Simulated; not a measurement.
# LiAsH (quartet): SPW92, PBE, r2SCAN, PBE0, B3LYP, wB97M-V, HSE06 over vertical spin and charge gaps, 6-31G

How well do these functionals follow the top wave-function level for LiAsH (quartet) over vertical spin and charge gaps?

Program: an electronic-structure code, Gaussian basis. Level of theory: 6-31G, all electrons in the functionals. These are calculated values, not measurements.

To be run: SPW92, PBE, r2SCAN, PBE0, B3LYP, wB97M-V, HSE06, at charge 0, quartet; charge 0, doublet; charge 0, sextet; charge 1, triplet; charge 1, quintet (not every functional at every point).

32 further runs of the same task are left out: 12 for a known fault of the program, 10 that didn't finish, 10 set aside as unsound or not needed.

## (1) The system

The geometry is a PBE0/def2-TZVP stationary point (not a proven minimum). No spin-orbit coupling is included. The filled d shell of As may be among the frozen orbitals whatever the setting's name suggests; the logs give the count.

3 atoms, charge 0, spin multiplicity 4.

Atoms are counted from 1 here; the program's logs count them from 0.

Bond lengths: As1–H3 1.539 Å.

No dispersion term is added; wB97M-V holds VV10 nonlocal correlation. B3LYP takes the VWN-RPA correlation. HSE06 is the plane-wave form.

The geometry shown and the zero of energy belong to the point charge 0, quartet. The yardstick, FCI, and other wave-function levels (R restricted, U unrestricted, valence and pair active spaces) come from earlier runs.

## (2) SPW92, charge 0, quartet

File in.yaml:

```yaml
crystal:
  periodic: [false, false, false]
  atoms:
    - {symbol: As, position_ang: [0.000000, 0.000000, 0.670533]}
    - {symbol: Li, position_ang: [0.000000, 0.000000, -2.880267]}
    - {symbol: H, position_ang: [0.000000, 0.000000, 2.209733]}
basis:
  gaussian: {orbitals: 6-31G}
magnetization: {spin_polarized: true, initial_magnetization: 3}
hamiltonian: {xc: {name: SPW92}}
```

Started as:

```sh
$ dft run in.yaml --threads 1 --pin off --events-out ev --progress --plain --max-ram 2393MiB
```

What it wrote, shortened:

```text
Functional definition: SPW92
  name "SPW92"
  cite "Dirac, Proc. Camb. Phil. Soc. 26, 376 (1930) doi:10.1017/S0305004100016108"
  cite "Slater, Phys. Rev. 81, 385 (1951) doi:10.1103/PhysRev.81.385"
  cite "Perdew & Wang, Phys. Rev. B 45, 13244 (1992) doi:10.1103/PhysRevB.45.13244"
[...]
408 factors; integrals over basis functions are off by at most 3.7e-4 eV
[...]
mean field -60955.87409787 eV, -2240.0870557214 hartree, gradient 3.5e-5 eV, S^2 3.751403; 0 other end points of the search recorded, 0 dependent functions left out
reference -60955.87412926 eV, -2240.0870568750 hartree; 20, 17 occupied and 20, 23 virtual orbitals, 408 factors
Total energy: -60955.87412926 eV, -2240.0870568750 hartree
```

It took 0.75 s on 1 thread of Arm Neoverse V1, shared host.

From the report: ⟨S²⟩ of the determinant 3.751 (pure quartet: 3.75).

## (3) SPW92, charge 0, doublet

Changes to in.yaml since step 2:

```diff
@@ -8,3 +8,3 @@
   gaussian: {orbitals: 6-31G}
-magnetization: {spin_polarized: true, initial_magnetization: 3}
+magnetization: {spin_polarized: true, initial_magnetization: 1}
 hamiltonian: {xc: {name: SPW92}}
```

Same command.

What it wrote, shortened:

```text
Functional definition: SPW92
  name "SPW92"
  cite "Dirac, Proc. Camb. Phil. Soc. 26, 376 (1930) doi:10.1017/S0305004100016108"
  cite "Slater, Phys. Rev. 81, 385 (1951) doi:10.1103/PhysRev.81.385"
  cite "Perdew & Wang, Phys. Rev. B 45, 13244 (1992) doi:10.1103/PhysRevB.45.13244"
[...]
408 factors; integrals over basis functions are off by at most 3.7e-4 eV
[...]
mean field -60956.16478280 eV, -2240.0977381953 hartree, gradient 1.6e-5 eV, S^2 1.331044; 16 other end points of the search recorded, 0 dependent functions left out
reference -60956.16481507 eV, -2240.0977393812 hartree; 19, 18 occupied and 21, 22 virtual orbitals, 408 factors
Total energy: -60956.16481507 eV, -2240.0977393812 hartree
```

Run time: 6.5 s. Hardware: 1 thread of Arm Neoverse V1, shared host.

From the report: ⟨S²⟩ of the determinant 1.331 (pure doublet: 0.75). The determinant is far from a pure spin state, so its energy mixes those of several spin states (harmless only where they are near-degenerate, as at dissociation).

From charge 0, quartet: -28.0 kJ/mol.

## (4) PBE, charge 0, quartet

Changes to in.yaml since step 3:

```diff
@@ -8,3 +8,4 @@
   gaussian: {orbitals: 6-31G}
-magnetization: {spin_polarized: true, initial_magnetization: 1}
-hamiltonian: {xc: {name: SPW92}}
+magnetization: {spin_polarized: true, initial_magnetization: 3}
+hamiltonian: {xc: {name: PBE}}
+output: {orbitals: {seedname: orbitals}}
```

Launched as before.

What it wrote, shortened:

```text
Functional definition: PBE
  name "PBE"
  cite "Perdew, Burke & Ernzerhof, Phys. Rev. Lett. 77, 3865 (1996) doi:10.1103/PhysRevLett.77.3865"
  parent pbe
[...]
408 factors; integrals over basis functions are off by at most 3.7e-4 eV
[...]
mean field -61039.97761745 eV, -2243.1778030583 hartree, gradient 1.9e-5 eV, S^2 3.752181; 0 other end points of the search recorded, 0 dependent functions left out
reference -61039.97765763 eV, -2243.1778045350 hartree; 20, 17 occupied and 20, 23 virtual orbitals, 408 factors
Total energy: -61039.97765763 eV, -2243.1778045350 hartree
```

Run time: 1.2 s. Hardware: 1 thread of Arm Neoverse V1, shared host.

From the report: ⟨S²⟩ of the determinant 3.752 (pure quartet: 3.75).

## (5) PBE, charge 0, doublet

Changes to in.yaml since step 4:

```diff
@@ -8,3 +8,3 @@
   gaussian: {orbitals: 6-31G}
-magnetization: {spin_polarized: true, initial_magnetization: 3}
+magnetization: {spin_polarized: true, initial_magnetization: 1}
 hamiltonian: {xc: {name: PBE}}
```

Launched as before.

What it wrote, shortened:

```text
Functional definition: PBE
  name "PBE"
  cite "Perdew, Burke & Ernzerhof, Phys. Rev. Lett. 77, 3865 (1996) doi:10.1103/PhysRevLett.77.3865"
  parent pbe
[...]
408 factors; integrals over basis functions are off by at most 3.7e-4 eV
[...]
mean field -61040.15008234 eV, -2243.1841410264 hartree, gradient 6.1e-5 eV, S^2 1.410227; 17 other end points of the search recorded, 0 dependent functions left out
reference -61040.15012129 eV, -2243.1841424576 hartree; 19, 18 occupied and 21, 22 virtual orbitals, 408 factors
Total energy: -61040.15012129 eV, -2243.1841424576 hartree
```

Run time: 10 s. Hardware: 1 thread of Arm Neoverse V1, shared host.

From the report: ⟨S²⟩ of the determinant 1.410 (pure doublet: 0.75). The determinant is far from a pure spin state, so its energy mixes those of several spin states (harmless only where they are near-degenerate, as at dissociation).

From charge 0, quartet: -16.6 kJ/mol.

## (6) PBE, charge 0, sextet

Changes to in.yaml since step 5:

```diff
@@ -8,3 +8,3 @@
   gaussian: {orbitals: 6-31G}
-magnetization: {spin_polarized: true, initial_magnetization: 1}
+magnetization: {spin_polarized: true, initial_magnetization: 5}
 hamiltonian: {xc: {name: PBE}}
```

The command is unchanged.

What it wrote, shortened:

```text
Functional definition: PBE
  name "PBE"
  cite "Perdew, Burke & Ernzerhof, Phys. Rev. Lett. 77, 3865 (1996) doi:10.1103/PhysRevLett.77.3865"
  parent pbe
[...]
408 factors; integrals over basis functions are off by at most 3.7e-4 eV
[...]
mean field -61033.34531917 eV, -2242.9340705921 hartree, gradient 9.2e-6 eV, S^2 8.750852; 3 other end points of the search recorded, 0 dependent functions left out
reference -61033.34535982 eV, -2242.9340720862 hartree; 21, 16 occupied and 19, 24 virtual orbitals, 408 factors
Total energy: -61033.34535982 eV, -2242.9340720862 hartree
```

Wall time 2.6 s (1 thread of Arm Neoverse V1, shared host).

From the report: ⟨S²⟩ of the determinant 8.751 (pure sextet: 8.75).

From charge 0, quartet: +639.9 kJ/mol.

## (7) PBE, charge 1, triplet

Changes to in.yaml since step 6:

```diff
@@ -8,3 +8,4 @@
   gaussian: {orbitals: 6-31G}
-magnetization: {spin_polarized: true, initial_magnetization: 5}
+total_charge: 1
+magnetization: {spin_polarized: true, initial_magnetization: 2}
 hamiltonian: {xc: {name: PBE}}
```

The command is unchanged.

What it wrote, shortened:

```text
Functional definition: PBE
  name "PBE"
  cite "Perdew, Burke & Ernzerhof, Phys. Rev. Lett. 77, 3865 (1996) doi:10.1103/PhysRevLett.77.3865"
  parent pbe
[...]
408 factors; integrals over basis functions are off by at most 3.7e-4 eV
[...]
mean field -61034.68633755 eV, -2242.9833521088 hartree, gradient 2.1e-5 eV, S^2 2.003618; 0 other end points of the search recorded, 0 dependent functions left out
reference -61034.68639784 eV, -2242.9833543244 hartree; 19, 17 occupied and 21, 23 virtual orbitals, 408 factors
Total energy: -61034.68639784 eV, -2242.9833543244 hartree
```

It took 1.2 s on 1 thread of Arm Neoverse V1, shared host.

From the report: ⟨S²⟩ of the determinant 2.004 (pure triplet: 2.00).

From charge 0, quartet: +510.5 kJ/mol.

## (8) PBE, charge 1, quintet

Changes to in.yaml since step 7:

```diff
@@ -9,3 +9,3 @@
 total_charge: 1
-magnetization: {spin_polarized: true, initial_magnetization: 2}
+magnetization: {spin_polarized: true, initial_magnetization: 4}
 hamiltonian: {xc: {name: PBE}}
```

Same command.

What it wrote, shortened:

```text
Functional definition: PBE
  name "PBE"
  cite "Perdew, Burke & Ernzerhof, Phys. Rev. Lett. 77, 3865 (1996) doi:10.1103/PhysRevLett.77.3865"
  parent pbe
[...]
408 factors; integrals over basis functions are off by at most 3.7e-4 eV
[...]
mean field -61029.37218616 eV, -2242.7880606472 hartree, gradient 1.1e-5 eV, S^2 6.001193; 0 other end points of the search recorded, 0 dependent functions left out
reference -61029.37223295 eV, -2242.7880623667 hartree; 20, 16 occupied and 20, 24 virtual orbitals, 408 factors
Total energy: -61029.37223295 eV, -2242.7880623667 hartree
```

Wall time 1.2 s (1 thread of Arm Neoverse V1, shared host).

From the report: ⟨S²⟩ of the determinant 6.001 (pure quintet: 6.00).

From charge 0, quartet: +1023.3 kJ/mol.

## (9) r2SCAN, charge 0, quartet

Changes to in.yaml since step 8:

```diff
@@ -8,5 +8,3 @@
   gaussian: {orbitals: 6-31G}
-total_charge: 1
-magnetization: {spin_polarized: true, initial_magnetization: 4}
-hamiltonian: {xc: {name: PBE}}
-output: {orbitals: {seedname: orbitals}}
+magnetization: {spin_polarized: true, initial_magnetization: 3}
+hamiltonian: {xc: {name: r2SCAN}}
```

Launched as before.

What it wrote, shortened:

```text
Functional definition: r2SCAN
  name "r2SCAN"
  cite "Furness, Kaplan, Ning, Perdew & Sun, J. Phys. Chem. Lett. 11, 8208 (2020) doi:10.1021/acs.jpclett.0c02405"
  cite "Furness, Kaplan, Ning, Perdew & Sun, J. Phys. Chem. Lett. 11, 9248 (2020) doi:10.1021/acs.jpclett.0c03077"
  parent r2scan
[...]
408 factors; integrals over basis functions are off by at most 3.7e-4 eV
[...]
mean field -61049.20530769 eV, -2243.5169144199 hartree, gradient 9.2e-6 eV, S^2 3.753991; 0 other end points of the search recorded, 0 dependent functions left out
reference -61049.20532691 eV, -2243.5169151265 hartree; 20, 17 occupied and 20, 23 virtual orbitals, 408 factors
Total energy: -61049.20532691 eV, -2243.5169151265 hartree
```

Wall time 3.5 s (1 thread of Arm Neoverse V1, shared host).

From the report: ⟨S²⟩ of the determinant 3.754 (pure quartet: 3.75).

## (10) r2SCAN, charge 0, doublet

Changes to in.yaml since step 9:

```diff
@@ -8,3 +8,3 @@
   gaussian: {orbitals: 6-31G}
-magnetization: {spin_polarized: true, initial_magnetization: 3}
+magnetization: {spin_polarized: true, initial_magnetization: 1}
 hamiltonian: {xc: {name: r2SCAN}}
```

The command is unchanged.

What it wrote, shortened:

```text
Functional definition: r2SCAN
  name "r2SCAN"
  cite "Furness, Kaplan, Ning, Perdew & Sun, J. Phys. Chem. Lett. 11, 8208 (2020) doi:10.1021/acs.jpclett.0c02405"
  cite "Furness, Kaplan, Ning, Perdew & Sun, J. Phys. Chem. Lett. 11, 9248 (2020) doi:10.1021/acs.jpclett.0c03077"
  parent r2scan
[...]
408 factors; integrals over basis functions are off by at most 3.7e-4 eV
[...]
mean field -61049.33290447 eV, -2243.5216035152 hartree, gradient 1.1e-5 eV, S^2 1.398834; 17 other end points of the search recorded, 0 dependent functions left out
reference -61049.33292782 eV, -2243.5216043734 hartree; 19, 18 occupied and 21, 22 virtual orbitals, 408 factors
Total energy: -61049.33292782 eV, -2243.5216043734 hartree
```

It took 23 s on 1 thread of Arm Neoverse V1, shared host.

From the report: ⟨S²⟩ of the determinant 1.399 (pure doublet: 0.75). The determinant is far from a pure spin state, so its energy mixes those of several spin states (harmless only where they are near-degenerate, as at dissociation).

From charge 0, quartet: -12.3 kJ/mol.

## (11) r2SCAN, charge 0, sextet

Changes to in.yaml since step 10:

```diff
@@ -8,3 +8,4 @@
   gaussian: {orbitals: 6-31G}
-magnetization: {spin_polarized: true, initial_magnetization: 1}
+magnetization: {spin_polarized: true, initial_magnetization: 5}
 hamiltonian: {xc: {name: r2SCAN}}
+output: {forces: true}
```

The command is unchanged.

What it wrote:

```text
Functional definition: r2SCAN
  name "r2SCAN"
  cite "Furness, Kaplan, Ning, Perdew & Sun, J. Phys. Chem. Lett. 11, 8208 (2020) doi:10.1021/acs.jpclett.0c02405"
  cite "Furness, Kaplan, Ning, Perdew & Sun, J. Phys. Chem. Lett. 11, 9248 (2020) doi:10.1021/acs.jpclett.0c03077"
  parent r2scan
  parameter k0 = 0.174
  parameter k1 = 0.065
  parameter a1 = 4.9479
  exchange = r2scan_x(k0 = k0, k1 = k1, a1 = a1)
  correlation = r2scan_c
408 factors; integrals over basis functions are off by at most 3.7e-4 eV
mean field evaluation 1: about -61042.5586 eV, gradient 2.7e0 eV
mean field evaluation 2: about -61042.6061 eV, gradient 2.1e0 eV
mean field evaluation 4: about -61042.6518 eV, gradient 8.8e-2 eV
mean field evaluation 8: about -61042.6463 eV, gradient 8.8e-3 eV
mean field evaluation 16: about -61040.9534 eV, gradient 1.6e0 eV
mean field evaluation 32: about -61041.7585 eV, gradient 4.0e-1 eV
mean field -61042.64626284 eV, -2243.2758739678 hartree, gradient 1.6e-5 eV, S^2 8.751513; 4 other end points of the search recorded, 0 dependent functions left out
the calculation of the forces begins
reference -61042.64628101 eV, -2243.2758746352 hartree; 21, 16 occupied and 19, 24 virtual orbitals, 408 factors
Total energy: -61042.64628101 eV, -2243.2758746352 hartree
Atom 0 at     0.000000     0.000000     0.670533 Å, force    -0.000000    -0.000000    -6.728301 eV/Å
Atom 1 at     0.000000     0.000000    -2.880267 Å, force     0.000000    -0.000000    -0.180554 eV/Å
Atom 2 at     0.000000     0.000000     2.209733 Å, force     0.000000     0.000000     6.908855 eV/Å
Dipole moment:     0.000000    -0.000000     1.159703 e Å
```

Wall time 7.5 s (1 thread of Arm Neoverse V1, shared host).

From the report: ⟨S²⟩ of the determinant 8.752 (pure sextet: 8.75).

From charge 0, quartet: +632.9 kJ/mol.

## (12) r2SCAN, charge 1, triplet

Changes to in.yaml since step 11:

```diff
@@ -8,3 +8,4 @@
   gaussian: {orbitals: 6-31G}
-magnetization: {spin_polarized: true, initial_magnetization: 5}
+total_charge: 1
+magnetization: {spin_polarized: true, initial_magnetization: 2}
 hamiltonian: {xc: {name: r2SCAN}}
```

Launched as before.

What it wrote:

```text
Functional definition: r2SCAN
  name "r2SCAN"
  cite "Furness, Kaplan, Ning, Perdew & Sun, J. Phys. Chem. Lett. 11, 8208 (2020) doi:10.1021/acs.jpclett.0c02405"
  cite "Furness, Kaplan, Ning, Perdew & Sun, J. Phys. Chem. Lett. 11, 9248 (2020) doi:10.1021/acs.jpclett.0c03077"
  parent r2scan
  parameter k0 = 0.174
  parameter k1 = 0.065
  parameter a1 = 4.9479
  exchange = r2scan_x(k0 = k0, k1 = k1, a1 = a1)
  correlation = r2scan_c
408 factors; integrals over basis functions are off by at most 3.7e-4 eV
mean field evaluation 1: about -61042.9187 eV, gradient 1.2e1 eV
mean field evaluation 2: about -61043.7756 eV, gradient 1.2e1 eV
mean field evaluation 4: about -61044.0929 eV, gradient 1.5e-1 eV
mean field evaluation 8: about -61044.0890 eV, gradient 6.7e-3 eV
mean field evaluation 16: about -61044.0890 eV, gradient 3.2e-6 eV
mean field -61044.08904196 eV, -2243.3288951223 hartree, gradient 3.2e-6 eV, S^2 2.006861; 0 other end points of the search recorded, 0 dependent functions left out
the calculation of the forces begins
reference -61044.08906426 eV, -2243.3288959418 hartree; 19, 17 occupied and 21, 23 virtual orbitals, 408 factors
Total energy: -61044.08906426 eV, -2243.3288959418 hartree
Atom 0 at     0.000000     0.000000     0.670533 Å, force     0.000000    -0.000000    -0.038466 eV/Å
Atom 1 at     0.000000     0.000000    -2.880267 Å, force    -0.000000     0.000000     0.247448 eV/Å
Atom 2 at     0.000000     0.000000     2.209733 Å, force    -0.000000     0.000000    -0.208981 eV/Å
Dipole moment:     0.000000    -0.000000    -2.844203 e Å
```

It took 3.1 s on 1 thread of Arm Neoverse V1, shared host.

From the report: ⟨S²⟩ of the determinant 2.007 (pure triplet: 2.00).

From charge 0, quartet: +493.6 kJ/mol.

## (13) r2SCAN, charge 1, quintet

Changes to in.yaml since step 12:

```diff
@@ -9,3 +9,3 @@
 total_charge: 1
-magnetization: {spin_polarized: true, initial_magnetization: 2}
+magnetization: {spin_polarized: true, initial_magnetization: 4}
 hamiltonian: {xc: {name: r2SCAN}}
```

Same command.

What it wrote:

```text
Functional definition: r2SCAN
  name "r2SCAN"
  cite "Furness, Kaplan, Ning, Perdew & Sun, J. Phys. Chem. Lett. 11, 8208 (2020) doi:10.1021/acs.jpclett.0c02405"
  cite "Furness, Kaplan, Ning, Perdew & Sun, J. Phys. Chem. Lett. 11, 9248 (2020) doi:10.1021/acs.jpclett.0c03077"
  parent r2scan
  parameter k0 = 0.174
  parameter k1 = 0.065
  parameter a1 = 4.9479
  exchange = r2scan_x(k0 = k0, k1 = k1, a1 = a1)
  correlation = r2scan_c
408 factors; integrals over basis functions are off by at most 3.7e-4 eV
mean field evaluation 1: about -61036.7899 eV, gradient 1.2e1 eV
mean field evaluation 2: about -61037.3861 eV, gradient 1.4e1 eV
mean field evaluation 4: about -61038.7025 eV, gradient 3.1e-1 eV
mean field evaluation 8: about -61038.6956 eV, gradient 5.9e-2 eV
mean field evaluation 16: about -61038.6957 eV, gradient 5.1e-5 eV
mean field -61038.69566735 eV, -2243.1306922611 hartree, gradient 5.1e-5 eV, S^2 6.002361; 0 other end points of the search recorded, 0 dependent functions left out
the calculation of the forces begins
reference -61038.69568921 eV, -2243.1306930646 hartree; 20, 16 occupied and 20, 24 virtual orbitals, 408 factors
Total energy: -61038.69568921 eV, -2243.1306930646 hartree
Atom 0 at     0.000000     0.000000     0.670533 Å, force    -0.000000     0.000000    -3.949457 eV/Å
Atom 1 at     0.000000     0.000000    -2.880267 Å, force     0.000000    -0.000000    -0.105410 eV/Å
Atom 2 at     0.000000     0.000000     2.209733 Å, force     0.000000    -0.000000     4.054866 eV/Å
Dipole moment:     0.000000    -0.000000    -1.472005 e Å
```

Run time: 3.1 s. Hardware: 1 thread of Arm Neoverse V1, shared host.

From the report: ⟨S²⟩ of the determinant 6.002 (pure quintet: 6.00).

From charge 0, quartet: +1014.0 kJ/mol.

## (14) PBE0, charge 0, quartet

Changes to in.yaml since step 13:

```diff
@@ -8,5 +8,4 @@
   gaussian: {orbitals: 6-31G}
-total_charge: 1
-magnetization: {spin_polarized: true, initial_magnetization: 4}
-hamiltonian: {xc: {name: r2SCAN}}
-output: {forces: true}
+magnetization: {spin_polarized: true, initial_magnetization: 3}
+hamiltonian: {xc: {name: PBE0}}
+output: {orbitals: {seedname: orbitals}}
```

Launched as before.

What it wrote, shortened:

```text
Functional definition: PBE0
  name "PBE0"
  cite "Adamo & Barone, J. Chem. Phys. 110, 6158 (1999) doi:10.1063/1.478522"
  cite "Perdew, Burke & Ernzerhof, Phys. Rev. Lett. 77, 3865 (1996) doi:10.1103/PhysRevLett.77.3865"
  parent pbe
[...]
408 factors; integrals over basis functions are off by at most 3.7e-4 eV
[...]
mean field -61042.09689874 eV, -2243.2556852092 hartree, gradient 1.6e-5 eV, S^2 3.752933; 0 other end points of the search recorded, 0 dependent functions left out
reference -61042.09692889 eV, -2243.2556863173 hartree; 20, 17 occupied and 20, 23 virtual orbitals, 408 factors
Total energy: -61042.09692889 eV, -2243.2556863173 hartree
```

It took 1.7 s on 1 thread of Arm Neoverse V1, shared host.

From the report: ⟨S²⟩ of the determinant 3.753 (pure quartet: 3.75).

## (15) PBE0, charge 0, doublet

Changes to in.yaml since step 14:

```diff
@@ -8,3 +8,3 @@
   gaussian: {orbitals: 6-31G}
-magnetization: {spin_polarized: true, initial_magnetization: 3}
+magnetization: {spin_polarized: true, initial_magnetization: 1}
 hamiltonian: {xc: {name: PBE0}}
```

Same command.

What it wrote, shortened:

```text
Functional definition: PBE0
  name "PBE0"
  cite "Adamo & Barone, J. Chem. Phys. 110, 6158 (1999) doi:10.1063/1.478522"
  cite "Perdew, Burke & Ernzerhof, Phys. Rev. Lett. 77, 3865 (1996) doi:10.1103/PhysRevLett.77.3865"
  parent pbe
[...]
408 factors; integrals over basis functions are off by at most 3.7e-4 eV
[...]
mean field -61042.13499576 eV, -2243.2570852489 hartree, gradient 6.6e-6 eV, S^2 1.512577; 18 other end points of the search recorded, 0 dependent functions left out
reference -61042.13502519 eV, -2243.2570863306 hartree; 19, 18 occupied and 21, 22 virtual orbitals, 408 factors
Total energy: -61042.13502519 eV, -2243.2570863306 hartree
```

Wall time 12 s (1 thread of Arm Neoverse V1, shared host).

From the report: ⟨S²⟩ of the determinant 1.513 (pure doublet: 0.75). The determinant is far from a pure spin state, so its energy mixes those of several spin states (harmless only where they are near-degenerate, as at dissociation).

From charge 0, quartet: -3.7 kJ/mol.

[end of part 1 of 3]
